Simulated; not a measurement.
# CdS: what changed settings do

Aim: change settings of a sound input for CdS at random, sound and unsound, see how each run ends, and step back from each failure until it runs.

Computed with an electronic-structure code (DFT PBE, scalar-relativistic, plane waves, PAW for the reference; the trials change it, as their inputs show, unless a step's input says otherwise).

19 further runs of the same task are left out: 5 that didn't finish, 14 set aside as unsound or not needed.

## 1. Starting point

Symmetry: Fm-3m, No. 225, cubic system. Conventional cell: a = 5.506 Å, b = 5.506 Å, c = 5.506 Å, α = 90.00°, β = 90.00°, γ = 90.00°. Cd (site symmetry m-3m) is surrounded by 6 S at 2.75 Å. Around S (site symmetry m-3m) lie 6 Cd at 2.75 Å.

Structure file:

```
Cd S
1.0
     0.00000    2.75324    2.75324
     2.75324    0.00000    2.75324
     2.75324    2.75324    0.00000
Cd S
1 1
Cartesian
  0.0000 0.0000 0.0000
  2.7532 2.7532 2.7532
```

The structure comes from the Materials Project (structure only); it is used as listed.

## 2. The reference input

Contents of input.yaml:

```yaml
crystal:
  lattice:
    - [0.0, 2.753244, 2.753244]
    - [2.753244, 0.0, 2.753244]
    - [2.753244, 2.753244, 0.0]
  atoms:
    - { symbol: Cd, position: [0.0, 0.0, 0.0] }
    - { symbol: S, position: [0.5, 0.5, 0.5] }
basis:
  ecutwfc: 420
kpoints:
  mp_grid: { grid: [4, 4, 4] }
hamiltonian:
  xc: pbe
scf:
  occupations: { method: gaussian, width: 0.1 }
output:
  forces: true
  stress: true
  eigenvalues: true
```

Its results, from an earlier run: -4578.7404 eV/atom at zero smearing, pressure -0.09 GPa, largest force 0.000 eV/Å, gap on the mesh 0.22 eV, in 6 SCF cycles and 2.5 s.

These settings were drawn at random to show what each does; none of the numbers is a converged property of the crystal. Energies are extrapolated to zero smearing. Many trials also carry a cap on SCF cycles, which stays when other changes are undone.

## 3. Trial 1

input.yaml, as its differences from that of step 2:

```diff
@@ -9,3 +9,3 @@
 basis:
-  ecutwfc: 420
+  ecutwfc: "30 Ry"
 kpoints:
@@ -16,2 +16,3 @@
   occupations: { method: gaussian, width: 0.1 }
+  max_iter: 100
 output:
```

The run is started by

```bash
$ dft run input.yaml --threads 1 --pin off --max-ram 1331MiB --backend cpu --events-out ev --progress --plain --runs-dir out
```

Log, shortened:

```text
Warning: basis.ecutwfc = 408.17079368981996 eV is below the records' recommended 420 eV, and the density's cutoff is lower with it unless basis.ecutrho_ratio is high enough to keep the records' density cutoff: compare with a run at a higher cutoff
Warning: RAYON_NUM_THREADS=1 ignored (pool sized by the plan → 1); use --threads N
[...]
Pseudopotentials: kind: paw
Pseudopotential: Cd, paw, valence charge 20, recommended cutoff 420 eV (normal), Cd.paw
Pseudopotential: S, paw, valence charge 6, recommended cutoff 420 eV (normal), S.paw
Functional definition: PBE
[...]
Crystal: 2 atoms, lattice volume = 41.741 Å³
Basis set: ecut = 408.17079368981996 eV, 749 PW (Γ), exchange–correlation on 54×54×54 points (8 copies of the dense FFT grid, shifted against one another)
Bands: 17, of which v1, the nominal top of the filled ones, is band 13 counted from 1 (12 counted from 0)
Symmetry: 48 space group operations
Space group: Fm-3m (ITA 225), of the structure as read, at distance tolerance 3.5e-5 Å
k-points: 8 of 64
[...]
SCF iter   1: F=—  HF=-9157.482389 eV  |F-HF|=—  |Δ(HF+E_count)|=         —  Δρ=2.73e-3  dr2=5.52e-3  ethr=1.77e-3  ⟨swp⟩=4.5  Hψ=627  notcnv=0
[...]
SCF iter   6: F=-9157.481698 eV  HF=-9157.481698 eV  |F-HF|=9.97e-10  |Δ(HF+E_count)|=   2.03e-8  Δρ=1.65e-6  dr2=4.40e-10  ethr=1.58e-10  ⟨swp⟩=2.0  Hψ=461  notcnv=0
[...]
SCF converged after 6 iterations
Free energy (F): -9157.481698 eV
[...]
E sigma→0 (E₀):  -9157.480498 eV
Entropy (-TS):   -0.002401 eV (-1.201 meV/atom)
Fermi energy:    9.539676 eV
[...]
--- Forces (eV/Å), atoms counted from 1 ---
  atom   1  Cd    -0.00000000     0.00000000     0.00000000
  atom   2  S      0.00000000    -0.00000000     0.00000000
[...]
--- Stress (GPa, compression-positive) ---
       -0.096514       0.000000       0.000000
        0.000000      -0.096514      -0.000000
        0.000000       0.000000      -0.096514
  P = ⅓ Tr σ = -0.0965 GPa (-0.965 kbar)
--- Band table (eV; the first three rows and the last of 8) ---
  k-point 0: bands = ["-92.1931", "-53.2681", "-53.2681", "-53.2681", "-3.2461", "1.7833", "1.7833", "1.7833", "1.7853", "1.7853", "8.6972", "8.6972", "8.6972", "10.2280", "18.5631", "18.5631", "18.5631"]
[...]
```

It took 1.7 s on 1 thread of an x86-64 CPU, shared host; peak memory 0.29 GiB.

The run converges in 6 SCF iterations on 8 irreducible k-points: energy 0.17 meV per atom above the reference, pressure -0.10 GPa, gap between the k-points 0.22 eV. It warns that the cutoff lies under the recommended one.

## 4. Trial 2

Contents of input.yaml:

```yaml
crystal:
  lattice:
    - [0.0, 2.753244, 2.753244]
    - [2.753244, 0.0, 2.753244]
    - [2.753244, 2.753244, 0.0]
  atoms:
    - { symbol: Cd, position: [-0.036320791, 0.036320791, 0.036320791] }
    - { symbol: S, position: [0.5, 0.5, 0.5] }
total_charge: 1
basis:
  ecutwfc: 210
  ecutrho_ratio: 6
kpoints:
  mp_grid: { grid: [1, 1, 1] }
hamiltonian:
  xc: pbe
scf:
  occupations: { method: fermi_dirac, width: 1.4 }
  n_extra_bands: 0
  mixing: { beta: 0.036 }
  max_iter: 100
output:
  forces: true
  stress: true
  eigenvalues: true
```

The run is started by

```bash
$ dft run input.yaml --threads 1 --pin off --max-ram 1331MiB --backend cpu --events-out ev --progress --plain --runs-dir out
```

Log:

```text
Error: inconsistent input (scf.n_extra_bands, scf.occupations.method): n_bands = 13 leaves no empty band above the 13 bands per channel that the deck's 25 electrons occupy, and the occupations search for the Fermi level (a smearing at a finite width, or tetrahedra): a level found among occupied bands alone can fill a metal as an insulator; raise scf.n_extra_bands until at least 14 bands are solved (omitted, it auto-derives to 27) (see scf.n_extra_bands in the input reference)
```

It took 0.18 s on 1 thread, shared host; peak memory 0.08 GiB.

The program refuses the input.

## 5. Trial 2, with the occupations set back

input.yaml, as its differences from that of step 4:

```diff
@@ -17,3 +17,3 @@
 scf:
-  occupations: { method: fermi_dirac, width: 1.4 }
+  occupations: { method: gaussian, width: 0.1 }
   n_extra_bands: 0
```

The run is started by

```bash
$ dft run input.yaml --threads 1 --pin off --max-ram 1331MiB --backend cpu --events-out ev --progress --plain --runs-dir out
```

Log:

```text
Error: inconsistent input (scf.n_extra_bands, scf.occupations.method): n_bands = 13 leaves no empty band above the 13 bands per channel that the deck's 25 electrons occupy, and the occupations search for the Fermi level (a smearing at a finite width, or tetrahedra): a level found among occupied bands alone can fill a metal as an insulator; raise scf.n_extra_bands until at least 14 bands are solved (omitted, it auto-derives to 17) (see scf.n_extra_bands in the input reference)
```

Wall time 0.26 s (1 thread, shared host); peak memory 0.08 GiB.

The program refuses the input.

## 6. Trial 2, with the band count set back

input.yaml, as its differences from that of step 5:

```diff
@@ -18,3 +18,2 @@
   occupations: { method: gaussian, width: 0.1 }
-  n_extra_bands: 0
   mixing: { beta: 0.036 }
```

The run is started by

```bash
$ dft run input.yaml --threads 1 --pin off --max-ram 1331MiB --backend cpu --events-out ev --progress --plain --runs-dir out
```

Log, shortened:

```text
Warning: basis.ecutwfc = 210 eV is below the records' recommended 420 eV, and the density's cutoff is lower with it unless basis.ecutrho_ratio is high enough to keep the records' density cutoff: compare with a run at a higher cutoff
Warning: basis.ecutrho_ratio = 6 (ecutrho = 1260 eV) is below the records' recommended 1680 eV
Warning: RAYON_NUM_THREADS=1 ignored (pool sized by the plan → 1); use --threads N
[...]
Pseudopotentials: kind: paw
Pseudopotential: Cd, paw, valence charge 20, recommended cutoff 420 eV (normal), Cd.paw
Pseudopotential: S, paw, valence charge 6, recommended cutoff 420 eV (normal), S.paw
Functional definition: PBE
[...]
Crystal: 2 atoms, lattice volume = 41.741 Å³
Basis set: ecut = 210 eV, 283 PW (Γ), exchange–correlation on 48×48×48 points (8 copies of the dense FFT grid, shifted against one another)
Bands: 17, of which v1, the nominal top of the filled ones, is band 13 counted from 1 (12 counted from 0)
Symmetry: 8 space group operations
Space group: I4mm (ITA 107), of the structure as read, at distance tolerance 3.5e-5 Å
k-points: 1
[...]
SCF iter   1: F=—  HF=-9151.622337 eV  |F-HF|=—  |Δ(HF+E_count)|=         —  Δρ=8.94e-2  dr2=3.99e0  ethr=1.77e-3  ⟨swp⟩=5.0  Hψ=72  notcnv=0
[...]
SCF iter  10: F=-9150.118763 eV  HF=-9150.118763 eV  |F-HF|=3.17e-9  |Δ(HF+E_count)|=   7.33e-8  Δρ=5.01e-6  dr2=7.87e-9  ethr=3.67e-10  ⟨swp⟩=1.0  Hψ=50  notcnv=0
[...]
SCF converged after 10 iterations
Free energy (F): -9150.118763 eV
[...]
E sigma→0 (E₀):  -9150.065780 eV
Entropy (-TS):   -0.105966 eV (-52.983 meV/atom)
Fermi energy:    9.703140 eV
[...]
--- Forces (eV/Å), atoms counted from 1 ---
  atom   1  Cd    -1.71449873    -0.00000000     0.00000000
  atom   2  S      1.71448914     0.00000000    -0.00000000
[...]
--- Stress (GPa, compression-positive) ---
       15.301629       0.000000       0.000000
       -0.000000      18.103566       0.000000
        0.000000       0.000000      18.103566
  P = ⅓ Tr σ = 17.1696 GPa (171.696 kbar)
--- Band table (eV) ---
  k-point 0: bands = ["-95.9721", "-56.5112", "-56.5112", "-56.5025", "-2.2930", "0.1858", "0.2251", "0.4166", "0.4166", "0.4289", "9.6321", "9.6360", "9.6360", "10.9535", "19.3008", "19.3008", "19.5136"]
```

It took 1.9 s on 1 thread of an x86-64 CPU, shared host; peak memory 0.28 GiB.

The run converges in 10 SCF iterations on 1 irreducible k-points: pressure 17.17 GPa (with the neutralising background of the charged cell), largest force 1.714 eV/Å, no gap on the mesh. It warns that the cutoff lies under the recommended one.

## 7. Trial 3

Contents of input.yaml:

```yaml
crystal:
  lattice:
    - [-0.1716069106, 2.3946340678, 2.6713665073]
    - [2.5079790569, -0.3442100708, 2.8439696676]
    - [2.4314275326, 2.4906857037, -0.2676585465]
  atoms:
    - { symbol: Cd, position: [0.0, 0.0, 0.0] }
    - { symbol: S, position: [0.5, 0.5, 0.5] }
basis:
  ecutwfc: 420
kpoints:
  mp_grid: { kspacing: 0.94 }
hamiltonian:
  xc: pbe
scf:
  occupations: { method: gaussian, width: 0.1 }
  lower_state_search: "off"
  mixing: { algorithm: broyden, ndim: 1, beta: 1.0, preconditioner: none }
  max_iter: 40
output:
  forces: true
  stress: true
  eigenvalues: true
magnetization:
  spin_polarized: true
  initial_magnetization: 1.0
```

The run is started by

```bash
$ dft run input.yaml --threads 1 --pin off --max-ram 1331MiB --backend cpu --events-out ev --progress --plain --runs-dir out
```

Log, shortened:

```text
Warning: RAYON_NUM_THREADS=1 ignored (pool sized by the plan → 1); use --threads N
[...]
Pseudopotentials: kind: paw
Pseudopotential: Cd, paw, valence charge 20, recommended cutoff 420 eV (normal), Cd.paw
Pseudopotential: S, paw, valence charge 6, recommended cutoff 420 eV (normal), S.paw
Functional definition: PBE
[...]
Crystal: 2 atoms, lattice volume = 38.289 Å³
Basis set: ecut = 420 eV, 747 PW (Γ), exchange–correlation on 50×54×48 points (8 copies of the dense FFT grid, shifted against one another)
Bands: 18, of which v1, the nominal top of the filled ones, is band 13 counted from 1 (12 counted from 0)
Symmetry: 2 space group operations
Space group: P-1 (ITA 2), of the structure as read, at distance tolerance 3.4e-5 Å
Magnetic group: BNS 2.4 (UNI 4), of the structure as read, at distance tolerance 3.4e-5 Å
k-points: 14 of 27
[...]
Starting moments: Σ|m| = 1 μB on 2 of 2 sites
[...]
WARN: the starting moments were not kept: the SCF closed with an absolute magnetisation of 8.7e-7 μB, where they sum to 1 μB in size (2 sites). That is at most 0.1 of that sum. Measured as dr2_m measures the in/out step, that magnetisation stands 1.3e-13 eV from none, at or under the [...]
SCF converged after 12 iterations
Magnetization: 0.0000 μB (13.0000 up, 13.0000 down)
Absolute magnetization: 0.0000 μB (∫|ρ↑−ρ↓|, with the PAW one-centre terms)
Spin contamination: 0.0000 ħ² per cell (⟨S²⟩ above its minimum at these occupations)
Per-site moments (μB) at R_I (Å): [(-2.235654006815116e-8, 1.0555704359481015), (3.5275117703489306e-7, 1.0555704359481015)]
Free energy (F): -9156.956073 eV
[...]
E sigma→0 (E₀):  -9156.956073 eV
Entropy (-TS):   -0.000000 eV (-0.000 meV/atom)
Fermi energy:    11.633230 eV
[...]
--- Forces (eV/Å), atoms counted from 1 ---
  atom   1  Cd     0.00000000     0.00000000     0.00000000
  atom   2  S      0.00000000     0.00000000     0.00000000
[...]
--- Stress (GPa, compression-positive) ---
       14.040112       3.783695       0.017833
        3.783695      12.270629       4.264958
        0.017833       4.264958       3.566834
  P = ⅓ Tr σ = 9.9592 GPa (99.592 kbar)
--- Band table (eV; the first three rows and the last of 28) ---
  k-point 0 ↑: bands = ["-90.9975", "-52.1094", "-52.0691", "-52.0444", "-2.3637", "2.7432", "2.8587", "2.9798", "3.0058", "3.0621", "9.3190", "10.0303", "10.8981", "11.9457", "19.0589", "19.9866", "20.7420", "21.6335"]
[...]
```

Wall time 4.9 s (1 thread of an x86-64 CPU, shared host); peak memory 0.29 GiB.

The run converges in 12 SCF iterations on 14 irreducible k-points: energy 262 meV per atom above the reference, pressure 9.96 GPa, gap between the k-points 0.64 eV, cell moment 0.00 μB. It warns that the starting moments were lost; that the state wasn't tested for a lower one.

(Continued in part 2 of 2.)
